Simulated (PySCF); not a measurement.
# C2H3BF (SMILES [H]/[C]=C\BF): UTPSSh/pc-2

Aim: the vertical ionisation energy of C2H3BF at UTPSSh/pc-2, from 2 runs. 

The results are computed with PySCF 2.14.0.

### Step 1. The structure to begin with

C2H3BF: 7 atoms, total charge 0, spin state doublet. SMILES: `[H]/[C]=C\BF`. The shape is that of a GFN2-xTB optimisation.

Bond lengths: C1–C2 1.304 Å, C2–B3 1.562 Å, B3–F4 1.315 Å, C1–H5 1.069 Å, C2–H6 1.086 Å, B3–H7 1.173 Å. Angles: C1–C2–B3 124.4°, C2–B3–F4 119.5°, C1–C2–H6 119.3°, B3–C2–H6 116.4°, C2–C1–H5 134.9°, C2–B3–H7 123.4°, F4–B3–H7 117.1°.

### Step 2. The energy at UTPSSh/pc-2

geometry.xyz reads:

```xyz
7
C2H3BF
C     -1.058670     1.087830    -0.170310
C     -0.022110     0.555310     0.414520
B      0.633300    -0.796470    -0.011420
F      0.123450    -1.476110    -1.015100
H     -1.686760     0.812830    -0.990720
H      0.435300     1.069120     1.254490
H      1.575490    -1.252500     0.518530
```

run.py reads:

```python
from pyscf import gto, dft

mol = gto.Mole()
mol.atom = 'geometry.xyz'
mol.spin = 1
mol.verbose = 4
mol.max_memory = 1860
mol.basis = 'pc-2'
mol.build()

mf = dft.UKS(mol, xc='tpssh')
mf.conv_tol = 1e-10
mf.grids.level = 4
mf.kernel()
if not mf.converged:
    mf = mf.newton().run(mf.mo_coeff, mf.mo_occ)

energy = mf.e_tot
print('Final energy', energy)
```

On the command line:

```bash
$ OMP_NUM_THREADS=1 python run.py
```

The program printed:

```text
PySCF version 2.14.0

[INPUT] num. atoms = 7
[INPUT] num. electrons = 29
[INPUT] charge = 0
[INPUT] spin (= nelec alpha-beta = 2S) = 1
[INPUT] symmetry False subgroup None
[INPUT] Mole.unit = angstrom
[INPUT] Symbol           X                Y                Z      unit          X                Y                Z       unit  Magmom
[INPUT]  1 C     -1.058670000000   1.087830000000  -0.170310000000 AA   -2.000596356293   2.055700770086  -0.321839256275 Bohr   0.0
[INPUT]  2 C     -0.022110000000   0.555310000000   0.414520000000 AA   -0.041781844614   1.049383814232   0.783329273155 Bohr   0.0
[INPUT]  3 B      0.633300000000  -0.796470000000  -0.011420000000 AA    1.196763554687  -1.505110166432  -0.021580672343 Bohr   0.0
[INPUT]  4 F      0.123450000000  -1.476110000000  -1.015100000000 AA    0.233286690078  -2.789443629732  -1.918260989046 Bohr   0.0
[INPUT]  5 H     -1.686760000000   0.812830000000  -0.990720000000 AA   -3.187514437871   1.536026085830  -1.872189466129 Bohr   0.0
[INPUT]  6 H      0.435300000000   1.069120000000   1.254490000000 AA    0.822597782023   2.020343994295   2.370642526006 Bohr   0.0
[INPUT]  7 H      1.575490000000  -1.252500000000   0.518530000000 AA    2.977244611991  -2.366881971018   0.979879687371 Bohr   0.0

nuclear repulsion = 91.4713091114984
number of shells = 25
number of NR pGTOs = 231
number of NR cGTOs = 162
basis = pc-2
ecp = {}

******** <class 'pyscf.dft.uks.UKS'> ********
method = UKS
initial guess = minao
damping factor = 0
level_shift factor = 0
DIIS = <class 'pyscf.scf.diis.CDIIS'>
diis_start_cycle = 1
diis_space = 8
diis_damp = 0
SCF conv_tol = 1e-10
SCF conv_tol_grad = None
SCF max_cycles = 50
direct_scf = True
direct_scf_tol = 1e-13
number electrons alpha = 15  beta = 14
XC library pyscf.dft.libxc version 7.0.0
    S. Lehtola, C. Steigemann, M. J.T. Oliveira, and M. A.L. Marques.,  SoftwareX 7, 1–5 (2018)
XC functionals = tpssh
radial grids:
    Treutler-Ahlrichs [JCP 102, 346 (1995); DOI:10.1063/1.469408] (M4) radial grids

becke partition: Becke, JCP 88, 2547 (1988); DOI:10.1063/1.454033
pruning grids: <function nwchem_prune>
grids dens level: 4
symmetrized grids: False
atomic radii adjust function: <function treutler_atomic_radii_adjust>
small_rho_cutoff = 0
Set gradient conv threshold to 1e-05
tot grids = 161280
init E= -202.993970571346
[... the frontier-level lines of each cycle are left out ...]


cycle= 1 E= -202.695630657845  delta_E= 0.298  |g|= 0.375  |ddm|= 1.43
cycle= 2 E= -202.624327237703  delta_E= 0.0713  |g|= 0.606  |ddm|= 0.565
cycle= 3 E= -202.746865071748  delta_E= -0.123  |g|= 0.0741  |ddm|= 0.364
cycle= 4 E= -202.749080088241  delta_E= -0.00222  |g|= 0.0283  |ddm|= 0.0815
cycle= 5 E= -202.749559456484  delta_E= -0.000479  |g|= 0.0132  |ddm|= 0.0292
cycle= 6 E= -202.749663323136  delta_E= -0.000104  |g|= 0.00574  |ddm|= 0.0128
cycle= 7 E= -202.749700633833  delta_E= -3.73e-05  |g|= 0.00199  |ddm|= 0.00646
cycle= 8 E= -202.749715124733  delta_E= -1.45e-05  |g|= 0.00108  |ddm|= 0.00573
cycle= 9 E= -202.749719113545  delta_E= -3.99e-06  |g|= 0.000345  |ddm|= 0.00376
cycle= 10 E= -202.74971938961  delta_E= -2.76e-07  |g|= 8.09e-05  |ddm|= 0.00108
cycle= 11 E= -202.749719396349  delta_E= -6.74e-09  |g|= 2.55e-05  |ddm|= 0.000151
cycle= 12 E= -202.749719396928  delta_E= -5.79e-10  |g|= 6.98e-06  |ddm|= 4.15e-05
cycle= 13 E= -202.749719396957  delta_E= -2.87e-11  |g|= 6.32e-06  |ddm|= 1.08e-05
Extra cycle  E= -202.749719396937  delta_E= 2.02e-11  |g|= 1.05e-05  |ddm|= 9.16e-06
converged SCF energy = -202.749719396937  <S^2> = 0.76506691  2S+1 = 2.0150106
Final energy -202.7497193969367
```

Run time: 2.5 min. Hardware: 1 thread of Arm Neoverse V2, shared host; peak memory 1.3 GiB.

### Step 3. The singlet cation, same level

job.py reads:

```python
from pyscf import gto, dft

system = gto.M(
    atom='''
C   -1.058670   1.087830  -0.170310
C   -0.022110   0.555310   0.414520
B    0.633300  -0.796470  -0.011420
F    0.123450  -1.476110  -1.015100
H   -1.686760   0.812830  -0.990720
H    0.435300   1.069120   1.254490
H    1.575490  -1.252500   0.518530
''',
    verbose=3,
    basis='pc-2',
    max_memory=1860,
    charge=1,
)

ks = dft.RKS(system)
ks.xc = 'tpssh'
ks.grids.level = 4
ks.conv_tol = 1e-10
ks.kernel()
if not ks.converged:
    ks = ks.newton().run(ks.mo_coeff, ks.mo_occ)

etot = ks.e_tot
print('Final energy', etot)
```

On the command line:

```bash
$ OMP_NUM_THREADS=1 python job.py
```

The program printed:

```text
converged SCF energy = -202.405259558834
Final energy -202.40525955883447
```

Wall time 70 s (1 thread of Arm Neoverse V2, shared host); peak memory 1.3 GiB.

### Step 4. Summary of results

At UTPSSh/pc-2:

| quantity | value |
| --- | --- |
| doublet C2H3BF: total energy | -202.74972 Eh |
| doublet C2H3BF: dipole moment | 0.53 D |
| doublet C2H3BF: HOMO energy (highest over α and β) | -6.33 eV |
| doublet C2H3BF: LUMO energy (lowest over α and β) | -2.64 eV |
| doublet C2H3BF: ⟨S²⟩ | 0.765 |
| singlet cation: total energy | -202.40526 Eh |
| singlet cation: HOMO energy | -15.46 eV |
| singlet cation: LUMO energy | -12.15 eV |
| singlet cation: HOMO–LUMO gap | 3.32 eV |
| vertical ionisation energy (to the singlet cation) | 9.373 eV |

**Reading.** The vertical ionisation energy comes to 9.37 eV (904 kJ/mol). Only the singlet of the ionised species was computed; a triplet could lie lower. Mulliken charges (singlet cation) run from -0.22 on F4 to +0.58 on B3; they depend strongly on the basis.
